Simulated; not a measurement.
**Cs2Se5: a trial structure relaxed**

Aim: relax Cs2Se5 from this start, structure listed in a database for this formula (P2_12_12_1, No. 19), and see where it ends.

Program: an electronic-structure code. Level of theory: DFT PBE, scalar-relativistic, plane waves, PAW. These are calculated values, not measurements.

### Step 1. The starting structure

The structure is orthorhombic, space group P2_12_12_1 (No. 19). The conventional cell has a = 7.208 Å, b = 7.549 Å, c = 19.059 Å, α = 90.00°, β = 90.00°, γ = 90.00°. Around Cs (site symmetry 1) lie 9 Se at 3.71 to 3.99 Å. Around Cs (site symmetry 1) lie 10 Se at 3.59 to 3.93 Å. Se (site symmetry 1) has 1 Se at 2.33 Å as nearest neighbours. Se (site symmetry 1) is surrounded by 2 Se at 2.33 to 2.37 Å. Se (site symmetry 1) is surrounded by 2 Se at 2.37 to 2.39 Å. Around Se (site symmetry 1) lie 2 Se at 2.34 to 2.39 Å. Around Se (site symmetry 1) lie 1 Se at 2.34 Å.

As a file:

```
Cs Se
1.0
     7.20806    0.00000    0.00000
     0.00000    7.54942    0.00000
     0.00000    0.00000   19.05949
Cs Se
8 20
Direct
  0.61936 0.41799 0.51307
  0.11936 0.08201 0.48693
  0.38064 0.91799 0.98693
  0.88064 0.58201 0.01307
  0.08047 0.25003 0.83899
  0.58047 0.24997 0.16101
  0.91953 0.75003 0.66101
  0.41953 0.74997 0.33899
  0.59971 0.92241 0.52080
  0.09971 0.57759 0.47920
  0.40029 0.42241 0.97920
  0.90029 0.07759 0.02080
  0.43233 0.87581 0.62375
  0.93233 0.62419 0.37625
  0.56767 0.37581 0.87625
  0.06767 0.12419 0.12375
  0.45573 0.12770 0.69776
  0.95573 0.37230 0.30224
  0.54427 0.62770 0.80224
  0.04427 0.87230 0.19776
  0.25058 0.34639 0.65080
  0.75058 0.15361 0.34920
  0.74942 0.84639 0.84920
  0.24942 0.65361 0.15080
  0.94449 0.24616 0.65794
  0.44449 0.25384 0.34206
  0.05551 0.74616 0.84206
  0.55551 0.75384 0.15794
```

### Step 2. Probe: one point at the start

File input.yaml:

```yaml
crystal:
  lattice:
    - [7.20806419, 0.0, 0.0]
    - [0.0, 7.5494162, 0.0]
    - [0.0, 0.0, 19.05949444]
  atoms:
    - { symbol: Cs, position: [0.61936331, 0.41798516, 0.51307206] }
    - { symbol: Cs, position: [0.11936331, 0.08201484, 0.48692794] }
    - { symbol: Cs, position: [0.38063669, 0.91798516, 0.98692794] }
    - { symbol: Cs, position: [0.88063669, 0.58201484, 0.01307206] }
    - { symbol: Cs, position: [0.08047376, 0.25002519, 0.83899431] }
    - { symbol: Cs, position: [0.58047376, 0.24997481, 0.16100569] }
    - { symbol: Cs, position: [0.91952624, 0.75002519, 0.66100569] }
    - { symbol: Cs, position: [0.41952624, 0.74997481, 0.33899431] }
    - { symbol: Se, position: [0.59970865, 0.92241194, 0.52080419] }
    - { symbol: Se, position: [0.09970865, 0.57758806, 0.47919581] }
    - { symbol: Se, position: [0.40029135, 0.42241194, 0.97919581] }
    - { symbol: Se, position: [0.90029135, 0.07758806, 0.02080419] }
    - { symbol: Se, position: [0.43232643, 0.87580835, 0.62374666] }
    - { symbol: Se, position: [0.93232643, 0.62419165, 0.37625334] }
    - { symbol: Se, position: [0.56767357, 0.37580835, 0.87625334] }
    - { symbol: Se, position: [0.06767357, 0.12419165, 0.12374666] }
    - { symbol: Se, position: [0.45572639, 0.12769921, 0.69776223] }
    - { symbol: Se, position: [0.95572639, 0.37230079, 0.30223777] }
    - { symbol: Se, position: [0.54427361, 0.62769921, 0.80223777] }
    - { symbol: Se, position: [0.04427361, 0.87230079, 0.19776223] }
    - { symbol: Se, position: [0.25057905, 0.34638908, 0.65080441] }
    - { symbol: Se, position: [0.75057905, 0.15361092, 0.34919559] }
    - { symbol: Se, position: [0.74942095, 0.84638908, 0.84919559] }
    - { symbol: Se, position: [0.24942095, 0.65361092, 0.15080441] }
    - { symbol: Se, position: [0.94448959, 0.24616292, 0.6579421] }
    - { symbol: Se, position: [0.44448959, 0.25383708, 0.3420579] }
    - { symbol: Se, position: [0.05551041, 0.74616292, 0.8420579] }
    - { symbol: Se, position: [0.55551041, 0.75383708, 0.1579421] }
basis:
  ecutwfc: 420
kpoints:
  mp_grid: { grid: [4, 4, 1] }
hamiltonian:
  xc: pbe
scf:
  occupations: { method: gaussian, width: 0.1 }
  lower_state_search: "off"
output:
  forces: true
  stress: true
  eigenvalues: true
```

Command:

```sh
$ dft run input.yaml --threads 4 --pin off --max-ram 10240MiB --backend cpu --events-out ev --progress --plain --runs-dir out
```

The program printed, shortened:

```text
Warning: RAYON_NUM_THREADS=4 ignored (pool sized by the plan → 4); use --threads N
[...]
Pseudopotentials: kind: paw
Pseudopotential: Cs, paw, valence charge 9, recommended cutoff 420 eV (normal), Cs.paw
Pseudopotential: Se, paw, valence charge 16, recommended cutoff 420 eV (normal), Se.paw
Functional definition: PBE
[...]
Crystal: 28 atoms, lattice volume = 1037.154 Å³
Basis set: ecut = 420 eV, 20251 PW (Γ), exchange–correlation on 100×108×256 points (8 copies of the dense FFT grid, shifted against one another)
Bands: 236, of which v1, the nominal top of the filled ones, is band 196 counted from 1 (195 counted from 0)
Symmetry: 4 space group operations
[...]
E sigma→0 (E₀):  -154765.084051 eV
Fermi energy:    5.523535 eV
[...]
--- Forces (eV/Å), atoms counted from 1 ---
  atom   1  Cs     0.00920496    -0.01201255    -0.01278711
  atom   2  Cs     0.00920496     0.01201255     0.01278711
  atom   3  Cs    -0.00920496    -0.01201255     0.01278711
  atom   4  Cs    -0.00920496     0.01201255    -0.01278711
  atom   5  Cs     0.00719026     0.01616336    -0.02599803
  atom   6  Cs     0.00719026    -0.01616336     0.02599803
  atom   7  Cs    -0.00719026     0.01616336     0.02599803
  atom   8  Cs    -0.00719026    -0.01616336    -0.02599803
[...]
--- Stress (GPa, compression-positive) ---
        0.974060      -0.000000      -0.000000
       -0.000000       0.871312       0.000000
       -0.000000       0.000000       0.933520
  P = ⅓ Tr σ = 0.9263 GPa (9.263 kbar)
--- Band table (eV; the first three rows and the last of 9) ---
[...]
```

It took 69 s on 4 threads of Intel Xeon Platinum 8488C (Sapphire Rapids), shared host; peak memory 4.8 GiB.

From the probe: pressure 0.9 GPa, largest force 0.28 eV/Å, gap on this mesh 0.97 eV. The gap decides the next run's mesh: 4×4×2 points and a smearing of 0.02 eV.

[end of part 1 of 3]
